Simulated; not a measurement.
# C₂H₈AlB: single points with varied inputs, part 2 of 2

Gaussian basis; the settings change from run to run. The steps go on from the part before.

**6. B2GP-PLYP/def2-SVP**

Options: a grid of angular degree 47.

Contents of in.yaml:

```yaml
crystal:
  periodic: [false, false, false]
  atoms:
    - {symbol: C, position_ang: [-0.617044, 1.363287, -0.364938]}
    - {symbol: C, position_ang: [0.019968, 0.750962, 0.875019]}
    - {symbol: B, position_ang: [0.608855, -0.689123, 0.784640]}
    - {symbol: Al, position_ang: [0.432920, -2.004178, -0.882427]}
    - {symbol: H, position_ang: [-1.424137, 0.729499, -0.745906]}
    - {symbol: H, position_ang: [-1.044559, 2.350937, -0.173249]}
    - {symbol: H, position_ang: [0.117239, 1.477736, -1.167436]}
    - {symbol: H, position_ang: [-0.720742, 0.674587, 1.691831]}
    - {symbol: H, position_ang: [0.778738, 1.421309, 1.303867]}
    - {symbol: H, position_ang: [1.183021, -1.070163, 1.775232]}
    - {symbol: H, position_ang: [-0.814180, -2.987256, -1.048214]}
    - {symbol: H, position_ang: [1.556920, -2.072899, -2.014221]}
basis:
  gaussian: {orbitals: def2-SVP, final_grid: {core_spheres: 20, valence_spheres: 16, degree: 47}}
hamiltonian: {xc: {name: B2GP-PLYP}}
output: {forces: true}
```

On the command line:

```console
$ dft run in.yaml --threads 2 --pin off --events-out ev --progress --plain --max-ram 4352MiB
```

The program printed:

```text
Functional definition: B2GP-PLYP
  name "B2GP-PLYP"
  cite "Karton, Tarnopolsky, Lamère, Schatz & Martin, J. Phys. Chem. A 112, 12868 (2008) doi:10.1021/jp801805p"
  cite "Becke, Phys. Rev. A 38, 3098 (1988) doi:10.1103/PhysRevA.38.3098"
  cite "Lee, Yang & Parr, Phys. Rev. B 37, 785 (1988) doi:10.1103/PhysRevB.37.785"
  parameter a = 0.65
  parameter c = 0.36
  exchange = (1 - a)*b88_x + a*exact_x
  correlation = (1 - c)*lyp_c + c*(mp2_os + mp2_ss)
1012 factors; integrals over basis functions are off by at most 1.4e-3 eV
mean field evaluation 1: about -9455.1928 eV, gradient 3.3e1 eV
mean field evaluation 2: about -9455.2444 eV, gradient 3.3e1 eV
mean field evaluation 4: about -9458.2100 eV, gradient 2.2e0 eV
mean field evaluation 8: about -9458.2284 eV, gradient 1.1e-1 eV
mean field evaluation 16: about -9458.2284 eV, gradient 5.7e-5 eV
mean field -9458.22842928 eV, -347.5834837584 hartree, gradient 3.3e-6 eV, S^2 0.000000; 0 other end points of the search recorded, 0 dependent functions left out
8 core orbitals not correlated: weight in the atoms' cores, before any rotation towards them, 1.000 or more for the frozen orbitals, at most 0.000 for the correlated occupied ones
reference -9458.22856641 eV, -347.5834887980 hartree; 11, 11 occupied and 81, 81 virtual orbitals, 1012 factors
second order -13.73735383 eV of doubles, -0.00000000 eV of singles
the calculation of the forces begins
Total energy: -9463.17401379 eV, -347.7652306369 hartree
Atom 0 at    -0.617044     1.363287    -0.364938 Å, force     0.025621    -0.011485     0.066393 eV/Å
Atom 1 at     0.019968     0.750962     0.875019 Å, force    -0.078380     0.136338    -0.028218 eV/Å
Atom 2 at     0.608855    -0.689123     0.784640 Å, force     0.048731    -0.172705    -0.078199 eV/Å
Atom 3 at     0.432920    -2.004178    -0.882427 Å, force    -0.002146    -0.135862    -0.128511 eV/Å
Atom 4 at    -1.424137     0.729499    -0.745906 Å, force    -0.148027    -0.098043    -0.068967 eV/Å
Atom 5 at    -1.044559     2.350937    -0.173249 Å, force    -0.075334     0.168579     0.023629 eV/Å
Atom 6 at     0.117239     1.477736    -1.167436 Å, force     0.127477     0.030893    -0.146139 eV/Å
Atom 7 at    -0.720742     0.674587     1.691831 Å, force    -0.102419    -0.031800     0.108833 eV/Å
Atom 8 at     0.778738     1.421309     1.303867 Å, force     0.132150     0.091217     0.055945 eV/Å
Atom 9 at     1.183021    -1.070163     1.775232 Å, force     0.067307    -0.041952     0.121250 eV/Å
Atom 10 at    -0.814180    -2.987256    -1.048214 Å, force     0.085036     0.063103     0.003370 eV/Å
Atom 11 at     1.556920    -2.072899    -2.014221 Å, force    -0.080016     0.001718     0.070614 eV/Å
Dipole moment:    -0.036439     0.228763     0.161056 e Å
```

It took 11 s on 2 threads of Arm Neoverse V1, shared host.

Largest force 0.196 eV/Å, dipole 1.36 D.

**7. RPA/def2-SVPD**

Set apart from the defaults: coordinates scaled by 0.96, correlated electrons set to outside_noble_gas, the search for lower states set to full.

Contents of in.yaml:

```yaml
crystal:
  periodic: [false, false, false]
  atoms:
    - {symbol: C, position_ang: [-0.592363, 1.308756, -0.350340]}
    - {symbol: C, position_ang: [0.019169, 0.720923, 0.840018]}
    - {symbol: B, position_ang: [0.584501, -0.661558, 0.753255]}
    - {symbol: Al, position_ang: [0.415603, -1.924011, -0.847130]}
    - {symbol: H, position_ang: [-1.367172, 0.700319, -0.716069]}
    - {symbol: H, position_ang: [-1.002777, 2.256900, -0.166319]}
    - {symbol: H, position_ang: [0.112549, 1.418627, -1.120738]}
    - {symbol: H, position_ang: [-0.691912, 0.647604, 1.624158]}
    - {symbol: H, position_ang: [0.747588, 1.364457, 1.251713]}
    - {symbol: H, position_ang: [1.135701, -1.027357, 1.704223]}
    - {symbol: H, position_ang: [-0.781613, -2.867766, -1.006285]}
    - {symbol: H, position_ang: [1.494644, -1.989983, -1.933652]}
basis:
  gaussian: {orbitals: def2-SVPD}
hamiltonian: {xc: {name: PBE}}
correlation: {method: rpa, electrons: outside_noble_gas}
scf: {lower_state_search: full}
```

Same command.

The program printed, shortened:

```text
Functional definition: PBE
  name "PBE"
  cite "Perdew, Burke & Ernzerhof, Phys. Rev. Lett. 77, 3865 (1996) doi:10.1103/PhysRevLett.77.3865"
  parent pbe
[...]
1447 factors; integrals over basis functions are off by at most 9.3e-4 eV
[...]
mean field -9463.26419449 eV, -347.7685447166 hartree, gradient 2.9e-6 eV, S^2 0.000000; 0 other end points of the search recorded, 0 dependent functions left out
8 core orbitals not correlated: weight in the atoms' cores, before any rotation towards them, 1.000 or more for the frozen orbitals, at most 0.000 for the correlated occupied ones
reference -9435.46602513 eV, -346.7469808350 hartree; 11, 11 occupied and 129, 129 virtual orbitals, 1447 factors
Total energy: -9458.16618548 eV, -347.5811963410 hartree
```

It took 5.5 s on 2 threads of Arm Neoverse V1, shared host.

**8. BLYP/def2-TZVPP**

This run has charge -1, multiplicity 2, atoms shaken by 0.15 Å, D4 dispersion, the search for lower states set to off.

Contents of in.yaml:

```yaml
crystal:
  periodic: [false, false, false]
  atoms:
    - {symbol: C, position_ang: [-0.672259, 1.452959, -0.203003]}
    - {symbol: C, position_ang: [0.156778, 0.727298, 0.829070]}
    - {symbol: B, position_ang: [0.578239, -0.452220, 0.750536]}
    - {symbol: Al, position_ang: [0.592593, -2.064279, -0.735541]}
    - {symbol: H, position_ang: [-1.361953, 0.757050, -1.028651]}
    - {symbol: H, position_ang: [-0.950476, 2.587414, -0.316915]}
    - {symbol: H, position_ang: [0.181873, 1.466193, -1.213670]}
    - {symbol: H, position_ang: [-0.687977, 0.841148, 1.846893]}
    - {symbol: H, position_ang: [0.969012, 1.228749, 1.168128]}
    - {symbol: H, position_ang: [1.122687, -1.086399, 1.649753]}
    - {symbol: H, position_ang: [-0.593461, -2.799082, -0.946517]}
    - {symbol: H, position_ang: [1.824277, -1.963951, -1.858722]}
basis:
  gaussian: {orbitals: def2-TZVPP}
total_charge: -1
magnetization: {spin_polarized: true, initial_magnetization: 1}
hamiltonian: {xc: {name: BLYP}, dispersion: d4}
scf: {lower_state_search: off}
output: {forces: true}
```

Launched as before.

The program printed, shortened:

```text
Functional definition: BLYP
  name "BLYP"
  cite "Becke, Phys. Rev. A 38, 3098 (1988) doi:10.1103/PhysRevA.38.3098"
  cite "Lee, Yang & Parr, Phys. Rev. B 37, 785 (1988) doi:10.1103/PhysRevB.37.785"
[...]
1270 factors; their error is unknown
[...]
mean field -9470.98447112 eV, -348.0522596499 hartree, gradient 7.7e-6 eV, S^2 0.752502; 0 other end points of the search recorded, 0 dependent functions left out
[...]
reference -9470.98489720 eV, -348.0522753079 hartree; 20, 19 occupied and 227, 228 virtual orbitals, 1270 factors
Total energy: -9471.54195142 eV, -348.0727466731 hartree
Atom 0 at    -0.672259     1.452959    -0.203003 Å, force     1.108278     0.289675    -7.457316 eV/Å
Atom 1 at     0.156778     0.727298     0.829070 Å, force   -10.094027    12.202746     2.749590 eV/Å
Atom 2 at     0.578239    -0.452220     0.750536 Å, force     5.174157   -15.836014    -1.579620 eV/Å
Atom 3 at     0.592593    -2.064279    -0.735541 Å, force     3.002159     2.467364     0.629021 eV/Å
Atom 4 at    -1.361953     0.757050    -1.028651 Å, force     0.977989     1.510171     2.924448 eV/Å
Atom 5 at    -0.950476     2.587414    -0.316915 Å, force     0.098724    -1.892581     1.187059 eV/Å
Atom 6 at     0.181873     1.466193    -1.213670 Å, force    -1.370932     0.260989     2.019819 eV/Å
Atom 7 at    -0.687977     0.841148     1.846893 Å, force     1.582208    -0.170945    -1.052897 eV/Å
Atom 8 at     0.969012     1.228749     1.168128 Å, force     2.529325     2.613943     1.196562 eV/Å
Atom 9 at     1.122687    -1.086399     1.649753 Å, force     0.284131     0.854373     0.254024 eV/Å
Atom 10 at    -0.593461    -2.799082    -0.946517 Å, force    -3.030967    -1.909540    -1.103185 eV/Å
Atom 11 at     1.824277    -1.963951    -1.858722 Å, force    -0.261046    -0.390180     0.232493 eV/Å
Dipole moment:    -0.258969     0.915480     0.276342 e Å
Checks for a lower state left out: stability, starts, cluster_reference, orbital_swaps, neighbouring_geometries, increment
```

It took 5.5 s on 2 threads of Arm Neoverse V1, shared host.

Largest force 16.735 eV/Å, ⟨S²⟩ 0.753.

**9. B2GP-PLYP/def2-TZVP**

Set apart from the defaults: multiplicity 3, atoms shaken by 0.15 Å, density fitting with cc-pVTZ-jkfit, high accuracy, the search for lower states set to off.

Contents of in.yaml:

```yaml
crystal:
  periodic: [false, false, false]
  atoms:
    - {symbol: C, position_ang: [-0.598370, 1.398046, -0.688115]}
    - {symbol: C, position_ang: [0.106602, 0.808136, 0.847063]}
    - {symbol: B, position_ang: [0.449720, -0.719751, 0.346158]}
    - {symbol: Al, position_ang: [0.390951, -2.191976, -0.873809]}
    - {symbol: H, position_ang: [-1.236448, 0.681372, -0.791160]}
    - {symbol: H, position_ang: [-1.210937, 2.547321, -0.292926]}
    - {symbol: H, position_ang: [0.188037, 1.432634, -1.175020]}
    - {symbol: H, position_ang: [-0.744669, 0.695655, 1.674076]}
    - {symbol: H, position_ang: [0.908119, 1.378667, 1.178397]}
    - {symbol: H, position_ang: [1.099880, -1.268765, 1.852601]}
    - {symbol: H, position_ang: [-0.788280, -2.758306, -0.849937]}
    - {symbol: H, position_ang: [1.429670, -1.958920, -1.750242]}
basis:
  gaussian: {orbitals: def2-TZVP, fitting: {mean_field: cc-pVTZ-jkfit}}
magnetization: {spin_polarized: true, initial_magnetization: 2}
hamiltonian: {xc: {name: B2GP-PLYP}}
accuracy: high
scf: {lower_state_search: off}
output: {forces: true}
```

Same command.

The program printed, shortened:

```text
Functional definition: B2GP-PLYP
  name "B2GP-PLYP"
  cite "Karton, Tarnopolsky, Lamère, Schatz & Martin, J. Phys. Chem. A 112, 12868 (2008) doi:10.1021/jp801805p"
  cite "Becke, Phys. Rev. A 38, 3098 (1988) doi:10.1103/PhysRevA.38.3098"
  cite "Lee, Yang & Parr, Phys. Rev. B 37, 785 (1988) doi:10.1103/PhysRevB.37.785"
[...]
598 factors; integrals over basis functions are off by at most 3.0e-1 eV
[...]
mean field -9454.79013615 eV, -347.4571288165 hartree, gradient 2.0e-8 eV, S^2 2.054602; 0 other end points of the search recorded, 0 dependent functions left out
8 core orbitals not correlated: weight in the atoms' cores, before any rotation towards them, 1.000 or more for the frozen orbitals, at most 0.000 for the correlated occupied ones
reference -9454.79015952 eV, -347.4571296754 hartree; 12, 10 occupied and 158, 160 virtual orbitals, 598 factors
[...]
Atom 3 at     0.390951    -2.191976    -0.873809 Å, force     2.591789     1.258437     1.472317 eV/Å
Atom 4 at    -1.236448     0.681372    -0.791160 Å, force    -4.124276    -3.819035    -1.629514 eV/Å
Atom 5 at    -1.210937     2.547321    -0.292926 Å, force     2.181132    -3.741915    -1.864271 eV/Å
Atom 6 at     0.188037     1.432634    -1.175020 Å, force     6.814495     0.963983    -5.479559 eV/Å
Atom 7 at    -0.744669     0.695655     1.674076 Å, force     1.746489     0.747024    -1.789470 eV/Å
Atom 8 at     0.908119     1.378667     1.178397 Å, force     1.284333     1.273296     0.472212 eV/Å
Atom 9 at     1.099880    -1.268765     1.852601 Å, force    -0.749626    -0.057245    -1.709522 eV/Å
Atom 10 at    -0.788280    -2.758306    -0.849937 Å, force    -5.588012    -3.678612    -0.337420 eV/Å
Atom 11 at     1.429670    -1.958920    -1.750242 Å, force     2.962979    -0.096476    -3.216653 eV/Å
Dipole moment:     0.022344    -0.207973     0.000775 e Å
Checks for a lower state left out: starts, cluster_reference, orbital_swaps, neighbouring_geometries, increment
```

It took 60 s on 2 threads of Arm Neoverse V1, shared host; peak memory 0.88 GiB.

Largest force 13.138 eV/Å, dipole 1.00 D, ⟨S²⟩ 2.055.

**10. All runs side by side**

| level | charge | multiplicity | geometry | functions | energy (eV) | time |
| --- | --- | --- | --- | --- | --- | --- |
| B3LYP5/cc-pVTZ | 0 | 1 | relaxed, point charge | 236 | -9474.793 | 7 s |
| LC-wPBE/def2-SVPD | 0 | 1 | shaken | 148 | -9466.380 | 3.1 s |
| BHLYP/def2-TZVP | 0 | 1 | scaled | 178 | -9473.030 | 2.8 s |
| B97/def2-SVPD | 0 | 3 | relaxed | 148 | -9467.773 | 28 s |
| B2GP-PLYP/def2-SVP | 0 | 1 | relaxed | 100 | -9463.174 | 11 s |
| RPA/def2-SVPD | 0 | 1 | scaled | 148 | -9458.166 | 5.5 s |
| BLYP/def2-TZVPP | -1 | 2 | shaken | 247 | -9471.542 | 5.5 s |
| B2GP-PLYP/def2-TZVP | 0 | 3 | shaken | 178 | -9460.592 | 60 s |

**11. Results**

This closing draws on all 2 parts.

```
quantity                      value
    runs                          8
quickest     BHLYP/def2-TZVP, 2.8 s
 slowest  B2GP-PLYP/def2-TZVP, 60 s
```

The runs differ in state or geometry as well as level, so their energies can't be set against each other. Run time spans a factor of 21, from BHLYP/def2-TZVP to B2GP-PLYP/def2-TZVP. The jobs differ in tasks and options as well as level. At the PBE0-D4/def2-TZVP geometry and in the same state, runs without warnings or point charges leave forces up to 0.20 eV/Å (B2GP-PLYP/def2-SVP), against 3.5 eV/Å where the atoms were moved.
